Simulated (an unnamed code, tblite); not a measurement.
**Mo2(NH2)6 (Mo2N6H12): rung by rung**

Aim: run the singlet of Mo2(NH2)6 (Mo2N6H12) at one geometry on many levels, and compare frontier levels, spin and run time.

Computed with the unnamed code, Gaussian basis. Level: as each input shows.

Plan: GFN1-xTB, GFN2-xTB, PBE-D4/def2-TZVP, r2SCAN-D4/def2-TZVP, PBE-QIDH/def2-TZVP, LC-ωPBE/def2-TZVP, HSE06-D4/def2-TZVP, PBE-D4/def2-SVP, PBE0-D4/def2-SVP, PBE0-D4/def2-TZVPD, PBE-D4/def2-TZVPD, PBE-QIDH/def2-TZVPD, MP2/def2-TZVP, RPA/def2-TZVP.

4 further runs of the same task are left out: 1 that didn't finish, 3 set aside as unsound or not needed.

### 1 The structure

The singlet was relaxed beforehand with PBE-D4/def2-SVP.

20 atoms, charge 0, spin multiplicity 1.

Bond lengths: Mo1–N2 1.962 Å, Mo1–N3 1.962 Å, Mo1–N4 1.962 Å, Mo1–Mo5 2.207 Å, N2–H9 1.027 Å, N2–H10 1.026 Å, N3–H11 1.027 Å, N3–H12 1.026 Å, N4–H13 1.027 Å, N4–H14 1.026 Å, Mo5–N6 1.962 Å, Mo5–N7 1.962 Å, Mo5–N8 1.962 Å, N6–H15 1.026 Å, N6–H16 1.027 Å, N7–H17 1.026 Å, N7–H18 1.027 Å, N8–H19 1.026 Å and more. Angles: N2–Mo1–N3 116.3°, N2–Mo1–N4 116.3°, N2–Mo1–Mo5 101.3°, N3–Mo1–N4 116.3°, N3–Mo1–Mo5 101.3°, N4–Mo1–Mo5 101.3°, Mo1–N2–H9 122.4°, Mo1–N2–H10 127.4°, H9–N2–H10 109.9°, Mo1–N3–H11 122.4°, Mo1–N3–H12 127.4°, H11–N3–H12 109.9°, Mo1–N4–H13 122.4°, Mo1–N4–H14 127.5°, H13–N4–H14 109.9°, Mo1–Mo5–N6 101.3°, Mo1–Mo5–N7 101.3°, Mo1–Mo5–N8 101.3° and more.

Mo takes a core potential in the def2 sets. No spin-orbit coupling is included.

PBE0-D4/def2-TZVP was run before; its log isn't repeated, and its numbers join the tables.

### 2 GFN1-xTB

Tight binding, by tblite at 300 K electronic temperature and without a spin-polarisation term:

```python
tblite.interface.Calculator('GFN1-xTB', numbers, positions, charge=0, uhf=0).singlepoint()
```

Energy -813.7773 eV, HOMO -9.97 eV, LUMO -7.12 eV.

### 3 GFN2-xTB

Tight binding, by tblite at 300 K electronic temperature and without a spin-polarisation term:

```python
tblite.interface.Calculator('GFN2-xTB', numbers, positions, charge=0, uhf=0).singlepoint()
```

Energy -756.5173 eV, HOMO -7.96 eV, LUMO -6.07 eV.

### 4 PBE-D4/def2-TZVP

start.molden holds the orbitals of an earlier run on this state, given as this run's starting guess.

Input file in.yaml:

```yaml
crystal:
  periodic: [false, false, false]
  atoms:
    - {symbol: Mo, position_ang: [-0.210519, -0.712637, 0.815801]}
    - {symbol: N, position_ang: [-2.144826, -0.473892, 1.043950]}
    - {symbol: N, position_ang: [0.927323, -0.002684, 2.248231]}
    - {symbol: N, position_ang: [0.366431, -2.404323, 0.005966]}
    - {symbol: Mo, position_ang: [0.210525, 0.712588, -0.815814]}
    - {symbol: N, position_ang: [-1.307014, 1.945452, -0.649263]}
    - {symbol: N, position_ang: [0.196558, -0.476441, -2.376757]}
    - {symbol: N, position_ang: [1.961532, 1.411835, -0.272166]}
    - {symbol: H, position_ang: [-2.680109, -0.975841, 1.762526]}
    - {symbol: H, position_ang: [-2.782829, 0.057016, 0.440977]}
    - {symbol: H, position_ang: [1.001271, -0.455257, 3.167238]}
    - {symbol: H, position_ang: [1.440263, 0.885766, 2.254567]}
    - {symbol: H, position_ang: [0.279096, -3.304643, 0.492422]}
    - {symbol: H, position_ang: [0.873400, -2.532505, -0.876646]}
    - {symbol: H, position_ang: [-2.000379, 1.982090, 0.105982]}
    - {symbol: H, position_ang: [-1.447062, 2.735386, -1.290530]}
    - {symbol: H, position_ang: [-0.092906, -1.460131, -2.408867]}
    - {symbol: H, position_ang: [0.393597, -0.139170, -3.326645]}
    - {symbol: H, position_ang: [2.563538, 1.067094, 0.483608]}
    - {symbol: H, position_ang: [2.452110, 2.140300, -0.804610]}
basis:
  gaussian: {orbitals: def2-TZVP, initial_orbitals: start.molden}
hamiltonian: {xc: pbe, dispersion: d4}
scf: {omitted_lower_state_checks: [starts]}
output: {forces: true, orbitals: {seedname: orbitals}}
```

Started as:

```console
dft run in.yaml --threads 4 --pin off --events-out ev --progress --plain --max-ram 8704MiB
```

The log of the run:

```text
Functional definition: PBE
  name "PBE"
  cite "Perdew, Burke & Ernzerhof, Phys. Rev. Lett. 77, 3865 (1996) doi:10.1103/PhysRevLett.77.3865"
  parent pbe
  parameter kappa = 0.804
  parameter beta = 0.06672455060314922
  exchange = pbe_x(kappa = kappa, mu = beta*pi^2/3)
  correlation = pbe_c(beta = beta)
these checks for a lower state are left out or cut short: starts
2074 factors; their error is unknown
mean field evaluation 1: about -12848.4953 eV, gradient 1.2e1 eV
mean field evaluation 2: about -12848.7421 eV, gradient 2.6e-1 eV
mean field evaluation 4: about -12848.6943 eV, gradient 1.5e-3 eV
mean field -12848.69429288 eV, -472.1808061055 hartree, gradient 1.0e-5 eV, S^2 0.000000; 0 other end points of the search recorded, 0 dependent functions left out
the calculation of the forces begins
reference -12848.69439824 eV, -472.1808099776 hartree; 41, 41 occupied and 297, 297 virtual orbitals, 2074 factors
Total energy: -12849.40559617 eV, -472.2069460194 hartree
Atom 0 at    -0.210519    -0.712637     0.815801 Å, force    -0.004928    -0.017392     0.020892 eV/Å
Atom 1 at    -2.144826    -0.473892     1.043950 Å, force    -0.378869     0.012544     0.049568 eV/Å
Atom 2 at     0.927323    -0.002684     2.248231 Å, force     0.196021     0.129512     0.301384 eV/Å
Atom 3 at     0.366431    -2.404323     0.005966 Å, force     0.123929    -0.339207    -0.125564 eV/Å
Atom 4 at     0.210525     0.712588    -0.815814 Å, force     0.005028     0.017543    -0.020914 eV/Å
Atom 5 at    -1.307014     1.945452    -0.649263 Å, force    -0.273711     0.265581     0.025241 eV/Å
Atom 6 at     0.196558    -0.476441    -2.376757 Å, force    -0.017740    -0.204820    -0.322072 eV/Å
Atom 7 at     1.961532     1.411835    -0.272166 Å, force     0.349500     0.136913     0.071860 eV/Å
Atom 8 at    -2.680109    -0.975841     1.762526 Å, force     0.159853     0.128587    -0.190981 eV/Å
Atom 9 at    -2.782829     0.057016     0.440977 Å, force     0.198450    -0.164751     0.155365 eV/Å
Atom 10 at     1.001271    -0.455257     3.167238 Å, force    -0.031156     0.112216    -0.255567 eV/Å
Atom 11 at     1.440263     0.885766     2.254567 Å, force    -0.170646    -0.248061    -0.012563 eV/Å
Atom 12 at     0.279096    -3.304643     0.492422 Å, force     0.017914     0.252847    -0.119224 eV/Å
Atom 13 at     0.873400    -2.532505    -0.876646 Å, force    -0.132795     0.058297     0.263263 eV/Å
Atom 14 at    -2.000379     1.982090     0.105982 Å, force     0.221573    -0.014225    -0.203487 eV/Å
Atom 15 at    -1.447062     2.735386    -1.290530 Å, force     0.052517    -0.219251     0.166637 eV/Å
Atom 16 at    -0.092906    -1.460131    -2.408867 Å, force     0.064235     0.292966     0.025070 eV/Å
Atom 17 at     0.393597    -0.139170    -3.326645 Å, force    -0.052233    -0.076802     0.264849 eV/Å
Atom 18 at     2.563538     1.067094     0.483608 Å, force    -0.181363     0.075767    -0.227248 eV/Å
Atom 19 at     2.452110     2.140300    -0.804610 Å, force    -0.145580    -0.198264     0.133491 eV/Å
Dipole moment:     0.000032     0.000009    -0.000002 e Å
Checks for a lower state left out: starts
```

Wall time 7.5 s (4 threads of Arm Neoverse V2, shared host).

Report: HOMO -5.06 eV, LUMO -1.29 eV.

### 5 r2SCAN-D4/def2-TZVP

in.yaml: that of step 4 with these lines changed.

```diff
@@ -25,4 +25,4 @@
   gaussian: {orbitals: def2-TZVP, initial_orbitals: start.molden}
-hamiltonian: {xc: pbe, dispersion: d4}
+hamiltonian: {xc: r2scan, dispersion: d4}
 scf: {omitted_lower_state_checks: [starts]}
-output: {forces: true, orbitals: {seedname: orbitals}}
+output: {orbitals: {seedname: orbitals}}
```

The command is unchanged.

The log of the run:

```text
Functional definition: r2SCAN
  name "r2SCAN"
  cite "Furness, Kaplan, Ning, Perdew & Sun, J. Phys. Chem. Lett. 11, 8208 (2020) doi:10.1021/acs.jpclett.0c02405"
  cite "Furness, Kaplan, Ning, Perdew & Sun, J. Phys. Chem. Lett. 11, 9248 (2020) doi:10.1021/acs.jpclett.0c03077"
  parent r2scan
  parameter k0 = 0.174
  parameter k1 = 0.065
  parameter a1 = 4.9479
  exchange = r2scan_x(k0 = k0, k1 = k1, a1 = a1)
  correlation = r2scan_c
these checks for a lower state are left out or cut short: starts
2074 factors; their error is unknown
mean field evaluation 1: about -12854.5595 eV, gradient 6.8e0 eV
mean field evaluation 2: about -12854.6563 eV, gradient 8.5e-2 eV
mean field evaluation 4: about -12854.6242 eV, gradient 3.6e-4 eV
mean field -12854.62421681 eV, -472.3987267905 hartree, gradient 2.1e-5 eV, S^2 0.000000; 0 other end points of the search recorded, 0 dependent functions left out
reference -12854.62425367 eV, -472.3987281451 hartree; 41, 41 occupied and 297, 297 virtual orbitals, 2074 factors
Total energy: -12854.81079377 eV, -472.4055833673 hartree
Checks for a lower state left out: starts
```

Run time: 12 s. Hardware: 4 threads of Arm Neoverse V2, shared host; peak memory 0.69 GiB.

From the report: HOMO -5.21 eV, LUMO -1.20 eV.

### 6 PBE-QIDH/def2-TZVP

in.yaml: that of step 5 with these lines changed.

```diff
@@ -25,4 +25,3 @@
   gaussian: {orbitals: def2-TZVP, initial_orbitals: start.molden}
-hamiltonian: {xc: r2scan, dispersion: d4}
+hamiltonian: {xc: {name: PBE-QIDH}}
 scf: {omitted_lower_state_checks: [starts]}
-output: {orbitals: {seedname: orbitals}}
```

Launched as before.

The log of the run:

```text
Functional definition: PBE-QIDH
  name "PBE-QIDH"
  cite "Brémond, Sancho-García, Pérez-Jiménez & Adamo, J. Chem. Phys. 141, 031101 (2014) doi:10.1063/1.4890314"
  cite "Perdew, Burke & Ernzerhof, Phys. Rev. Lett. 77, 3865 (1996) doi:10.1103/PhysRevLett.77.3865"
  parameter a = 3^(-1/3)
  parameter c = 1/3
  exchange = (1 - a)*pbe_x + a*exact_x
  correlation = (1 - c)*pbe_c + c*(mp2_os + mp2_ss)
these checks for a lower state are left out or cut short: starts
2502 factors; integrals over basis functions are off by at most 1.4e-3 eV
mean field evaluation 1: about -12813.7125 eV, gradient 2.0e1 eV
mean field evaluation 2: about -12814.3415 eV, gradient 7.8e-1 eV
mean field evaluation 4: about -12814.7707 eV, gradient 1.2e-2 eV
mean field evaluation 8: about -12814.7708 eV, gradient 2.4e-6 eV
mean field -12814.77075213 eV, -470.9341389772 hartree, gradient 3.2e-6 eV, S^2 0.000000; 0 other end points of the search recorded, 0 dependent functions left out; unrestricted orbitals would lower it
6 core orbitals not correlated: weight in the atoms' cores, before any rotation towards them, 1.000 or more for the frozen orbitals, at most 0.000 for the correlated occupied ones
reference -12814.77078111 eV, -470.9341400421 hartree; 35, 35 occupied and 297, 297 virtual orbitals, 2502 factors
second order -76.13387777 eV of doubles, -0.00000000 eV of singles
Total energy: -12840.14874037 eV, -471.8667628430 hartree
Checks for a lower state left out: starts
```

Wall time 22 s (4 threads of Arm Neoverse V2, shared host); peak memory 1.5 GiB.

 Doubts: restricted state is unstable towards broken spin symmetry.

### 7 LC-ωPBE/def2-TZVP

in.yaml: that of step 6 with these lines changed.

```diff
@@ -25,3 +25,4 @@
   gaussian: {orbitals: def2-TZVP, initial_orbitals: start.molden}
-hamiltonian: {xc: {name: PBE-QIDH}}
+hamiltonian: {xc: {name: LC-wPBE}}
 scf: {omitted_lower_state_checks: [starts]}
+output: {orbitals: {seedname: orbitals}}
```

Launched as before.

The log of the run:

```text
Functional definition: LC-wPBE
  name "LC-wPBE"
  cite "Vydrov & Scuseria, J. Chem. Phys. 125, 234109 (2006) doi:10.1063/1.2409292"
  cite "Heyd & Scuseria, J. Chem. Phys. 120, 7274 (2004) doi:10.1063/1.1668634"
  cite "Ernzerhof & Perdew, J. Chem. Phys. 109, 3313 (1998) doi:10.1063/1.476928"
  cite "Perdew, Burke & Ernzerhof, Phys. Rev. Lett. 77, 3865 (1996) doi:10.1103/PhysRevLett.77.3865"
  parent pbe
  parameter omega = 0.4/bohr
  exchange = pbe_x_sr(omega) + exact_x_lr(omega)
  correlation = pbe_c
these checks for a lower state are left out or cut short: starts
2074 factors; their error is unknown
754 factors; integrals over basis functions are off by at most 1.3e-5 eV
mean field evaluation 1: about -12850.6249 eV, gradient 1.1e1 eV
mean field evaluation 2: about -12850.9615 eV, gradient 3.8e-1 eV
mean field evaluation 4: about -12850.9066 eV, gradient 2.1e-3 eV
mean field -12850.90662743 eV, -472.2621079008 hartree, gradient 1.3e-5 eV, S^2 0.000000; 0 other end points of the search recorded, 0 dependent functions left out
reference -12850.90662745 eV, -472.2621079014 hartree; 41, 41 occupied and 297, 297 virtual orbitals, 2074 factors
Total energy: -12850.90662745 eV, -472.2621079014 hartree
Checks for a lower state left out: starts
```

It took 9.5 s on 4 threads of Arm Neoverse V2, shared host; peak memory 1 GiB.

Report: HOMO -8.72 eV, LUMO 1.14 eV.

### 8 HSE06-D4/def2-TZVP

in.yaml: that of step 7 with these lines changed.

```diff
@@ -25,3 +25,3 @@
   gaussian: {orbitals: def2-TZVP, initial_orbitals: start.molden}
-hamiltonian: {xc: {name: LC-wPBE}}
+hamiltonian: {xc: hse06, dispersion: d4}
 scf: {omitted_lower_state_checks: [starts]}
```

Launched as before.

The log of the run:

```text
Functional definition: HSE06
  name "HSE06"
  cite "Heyd, Scuseria & Ernzerhof, J. Chem. Phys. 118, 8207 (2003) doi:10.1063/1.1564060"
  cite "Krukau, Vydrov, Izmaylov & Scuseria, J. Chem. Phys. 125, 224106 (2006) doi:10.1063/1.2404663"
  cite "Heyd & Scuseria, J. Chem. Phys. 120, 7274 (2004) doi:10.1063/1.1668634"
  cite "Ernzerhof & Perdew, J. Chem. Phys. 109, 3313 (1998) doi:10.1063/1.476928"
  cite "Perdew, Burke & Ernzerhof, Phys. Rev. Lett. 77, 3865 (1996) doi:10.1103/PhysRevLett.77.3865"
  parent pbe
  parameter a = 0.25
  parameter omega = 0.11/bohr
  # The whole range is PBE's own exchange, as in plane waves. The composition of these papers is wPBEh.
  exchange = pbe_x - a*pbe_x_sr(omega) + a*exact_x_sr(omega)
  correlation = pbe_c
these checks for a lower state are left out or cut short: starts
2214 factors; their error is unknown
170 factors; integrals over basis functions are off by at most 3.0e-7 eV
mean field evaluation 1: about -12845.0099 eV, gradient 7.4e-1 eV
mean field evaluation 2: about -12845.0109 eV, gradient 1.0e-3 eV
mean field evaluation 4: about -12845.1401 eV, gradient 3.3e-4 eV
mean field -12845.14010851 eV, -472.0501922392 hartree, gradient 1.6e-5 eV, S^2 0.000000; 0 other end points of the search recorded, 0 dependent functions left out
reference -12845.14020960 eV, -472.0501959541 hartree; 41, 41 occupied and 297, 297 virtual orbitals, 2214 factors
Total energy: -12845.72420209 eV, -472.0716572823 hartree
Checks for a lower state left out: starts
```

Run time: 12 s. Hardware: 4 threads of Arm Neoverse V2, shared host; peak memory 1.6 GiB.

From the report: HOMO -5.81 eV, LUMO -0.95 eV.

### 9 PBE-D4/def2-SVP

in.yaml: that of step 8 with these lines changed.

```diff
@@ -24,4 +24,4 @@
 basis:
-  gaussian: {orbitals: def2-TZVP, initial_orbitals: start.molden}
-hamiltonian: {xc: hse06, dispersion: d4}
+  gaussian: {orbitals: def2-SVP, initial_orbitals: start.molden}
+hamiltonian: {xc: pbe, dispersion: d4}
 scf: {omitted_lower_state_checks: [starts]}
```

The command is unchanged.

The log of the run:

```text
Functional definition: PBE
  name "PBE"
  cite "Perdew, Burke & Ernzerhof, Phys. Rev. Lett. 77, 3865 (1996) doi:10.1103/PhysRevLett.77.3865"
  parent pbe
  parameter kappa = 0.804
  parameter beta = 0.06672455060314922
  exchange = pbe_x(kappa = kappa, mu = beta*pi^2/3)
  correlation = pbe_c(beta = beta)
these checks for a lower state are left out or cut short: starts
2334 factors; their error is unknown
mean field evaluation 1: about -12836.2641 eV, gradient 1.6e1 eV
mean field evaluation 2: about -12836.8578 eV, gradient 4.7e-1 eV
mean field evaluation 4: about -12836.7561 eV, gradient 3.4e-1 eV
mean field evaluation 8: about -12836.7564 eV, gradient 2.0e-5 eV
mean field -12836.75639889 eV, -471.7420965932 hartree, gradient 2.0e-5 eV, S^2 0.000000; 0 other end points of the search recorded, 0 dependent functions left out
reference -12836.75649884 eV, -471.7421002662 hartree; 41, 41 occupied and 165, 165 virtual orbitals, 2334 factors
Total energy: -12837.46769677 eV, -471.7682363080 hartree
Checks for a lower state left out: starts
```

Run time: 4 s. Hardware: 4 threads of Arm Neoverse V2, shared host.

Report: HOMO -4.84 eV, LUMO -1.05 eV.

### 10 PBE0-D4/def2-SVP

in.yaml: that of step 9 with these lines changed.

```diff
@@ -25,3 +25,3 @@
   gaussian: {orbitals: def2-SVP, initial_orbitals: start.molden}
-hamiltonian: {xc: pbe, dispersion: d4}
+hamiltonian: {xc: pbe0, dispersion: d4}
 scf: {omitted_lower_state_checks: [starts]}
```

Same command.

The log of the run:

```text
Functional definition: PBE0
  name "PBE0"
  cite "Adamo & Barone, J. Chem. Phys. 110, 6158 (1999) doi:10.1063/1.478522"
  cite "Perdew, Burke & Ernzerhof, Phys. Rev. Lett. 77, 3865 (1996) doi:10.1103/PhysRevLett.77.3865"
  parent pbe
  parameter a = 0.25
  parameter kappa = 0.804
  parameter beta = 0.06672455060314922
  exchange = (1 - a)*pbe_x(kappa = kappa, mu = beta*pi^2/3) + a*exact_x
  correlation = pbe_c(beta = beta)
these checks for a lower state are left out or cut short: starts
2412 factors; their error is unknown
mean field evaluation 1: about -12833.5148 eV, gradient 1.3e1 eV
mean field evaluation 2: about -12833.8128 eV, gradient 2.6e-1 eV
mean field evaluation 4: about -12833.8448 eV, gradient 4.6e-4 eV
mean field -12833.84479343 eV, -471.6350970659 hartree, gradient 2.3e-5 eV, S^2 0.000000; 0 other end points of the search recorded, 0 dependent functions left out
reference -12833.84486810 eV, -471.6350998101 hartree; 41, 41 occupied and 165, 165 virtual orbitals, 2412 factors
Total energy: -12834.46187507 eV, -471.6577743980 hartree
Checks for a lower state left out: starts
```

Wall time 6 s (4 threads of Arm Neoverse V2, shared host); peak memory 0.9 GiB.

HOMO -6.03 eV, LUMO -0.38 eV.

### 11 PBE0-D4/def2-TZVPD

in.yaml: that of step 10 with these lines changed.

```diff
@@ -24,3 +24,3 @@
 basis:
-  gaussian: {orbitals: def2-SVP, initial_orbitals: start.molden}
+  gaussian: {orbitals: def2-TZVPD, initial_orbitals: start.molden}
 hamiltonian: {xc: pbe0, dispersion: d4}
```

Launched as before.

The log of the run:

```text
Functional definition: PBE0
  name "PBE0"
  cite "Adamo & Barone, J. Chem. Phys. 110, 6158 (1999) doi:10.1063/1.478522"
  cite "Perdew, Burke & Ernzerhof, Phys. Rev. Lett. 77, 3865 (1996) doi:10.1103/PhysRevLett.77.3865"
  parent pbe
  parameter a = 0.25
  parameter kappa = 0.804
  parameter beta = 0.06672455060314922
  exchange = (1 - a)*pbe_x(kappa = kappa, mu = beta*pi^2/3) + a*exact_x
  correlation = pbe_c(beta = beta)
these checks for a lower state are left out or cut short: starts
2442 factors; their error is unknown
mean field evaluation 1: about -12845.4884 eV, gradient 7.1e0 eV
mean field evaluation 2: about -12845.6085 eV, gradient 1.4e-1 eV
mean field evaluation 4: about -12845.7355 eV, gradient 6.2e-4 eV
mean field -12845.73547830 eV, -472.0720716752 hartree, gradient 2.5e-5 eV, S^2 0.000000; 0 other end points of the search recorded, 0 dependent functions left out
reference -12845.73554598 eV, -472.0720741626 hartree; 41, 41 occupied and 369, 369 virtual orbitals, 2442 factors
Total energy: -12846.35255295 eV, -472.0947487504 hartree
Checks for a lower state left out: starts
```

Run time: 15 s. Hardware: 4 threads of Arm Neoverse V2, shared host; peak memory 2.1 GiB.

HOMO -6.27 eV, LUMO -0.65 eV.

### 12 PBE-D4/def2-TZVPD

in.yaml: that of step 11 with these lines changed.

```diff
@@ -25,3 +25,3 @@
   gaussian: {orbitals: def2-TZVPD, initial_orbitals: start.molden}
-hamiltonian: {xc: pbe0, dispersion: d4}
+hamiltonian: {xc: pbe, dispersion: d4}
 scf: {omitted_lower_state_checks: [starts]}
```

Same command.

The log of the run:

```text
Functional definition: PBE
  name "PBE"
  cite "Perdew, Burke & Ernzerhof, Phys. Rev. Lett. 77, 3865 (1996) doi:10.1103/PhysRevLett.77.3865"
  parent pbe
  parameter kappa = 0.804
  parameter beta = 0.06672455060314922
  exchange = pbe_x(kappa = kappa, mu = beta*pi^2/3)
  correlation = pbe_c(beta = beta)
these checks for a lower state are left out or cut short: starts
2302 factors; their error is unknown
mean field evaluation 1: about -12848.4932 eV, gradient 1.5e1 eV
mean field evaluation 2: about -12848.8872 eV, gradient 4.2e-1 eV
mean field evaluation 4: about -12848.8420 eV, gradient 2.4e-3 eV
mean field -12848.84203450 eV, -472.1862355100 hartree, gradient 1.5e-5 eV, S^2 0.000000; 0 other end points of the search recorded, 0 dependent functions left out
reference -12848.84212538 eV, -472.1862388498 hartree; 41, 41 occupied and 369, 369 virtual orbitals, 2302 factors
Total energy: -12849.55332331 eV, -472.2123748916 hartree
Checks for a lower state left out: starts
```

Run time: 10 s. Hardware: 4 threads of Arm Neoverse V2, shared host; peak memory 0.94 GiB.

Report: HOMO -5.14 eV, LUMO -1.39 eV.

### 13 PBE-QIDH/def2-TZVPD

in.yaml: that of step 12 with these lines changed.

```diff
@@ -25,3 +25,3 @@
   gaussian: {orbitals: def2-TZVPD, initial_orbitals: start.molden}
-hamiltonian: {xc: pbe, dispersion: d4}
+hamiltonian: {xc: {name: PBE-QIDH}}
 scf: {omitted_lower_state_checks: [starts]}
```

Launched as before.

The log of the run:

```text
Functional definition: PBE-QIDH
  name "PBE-QIDH"
  cite "Brémond, Sancho-García, Pérez-Jiménez & Adamo, J. Chem. Phys. 141, 031101 (2014) doi:10.1063/1.4890314"
  cite "Perdew, Burke & Ernzerhof, Phys. Rev. Lett. 77, 3865 (1996) doi:10.1103/PhysRevLett.77.3865"
  parameter a = 3^(-1/3)
  parameter c = 1/3
  exchange = (1 - a)*pbe_x + a*exact_x
  correlation = (1 - c)*pbe_c + c*(mp2_os + mp2_ss)
these checks for a lower state are left out or cut short: starts
3078 factors; integrals over basis functions are off by at most 1.1e-3 eV
mean field evaluation 1: about -12813.8893 eV, gradient 2.1e1 eV
mean field evaluation 2: about -12814.6215 eV, gradient 8.4e-1 eV
mean field evaluation 4: about -12814.8651 eV, gradient 1.0e-2 eV
mean field evaluation 8: about -12814.8652 eV, gradient 1.2e-6 eV
mean field -12814.86515187 eV, -470.9376081038 hartree, gradient 1.6e-6 eV, S^2 0.000000; 0 other end points of the search recorded, 0 dependent functions left out
6 core orbitals not correlated: weight in the atoms' cores, before any rotation towards them, 1.000 or more for the frozen orbitals, at most 0.000 for the correlated occupied ones
reference -12814.86517877 eV, -470.9376090921 hartree; 35, 35 occupied and 369, 369 virtual orbitals, 3078 factors
second order -76.87463386 eV of doubles, -0.00000000 eV of singles
Total energy: -12840.49005672 eV, -471.8793059877 hartree
Checks for a lower state left out: starts
```

It took 38 s on 4 threads of Arm Neoverse V2, shared host; peak memory 2.7 GiB.

From the report: HOMO -7.99 eV, LUMO 0.64 eV.

(Continued in part 2 of 2.)
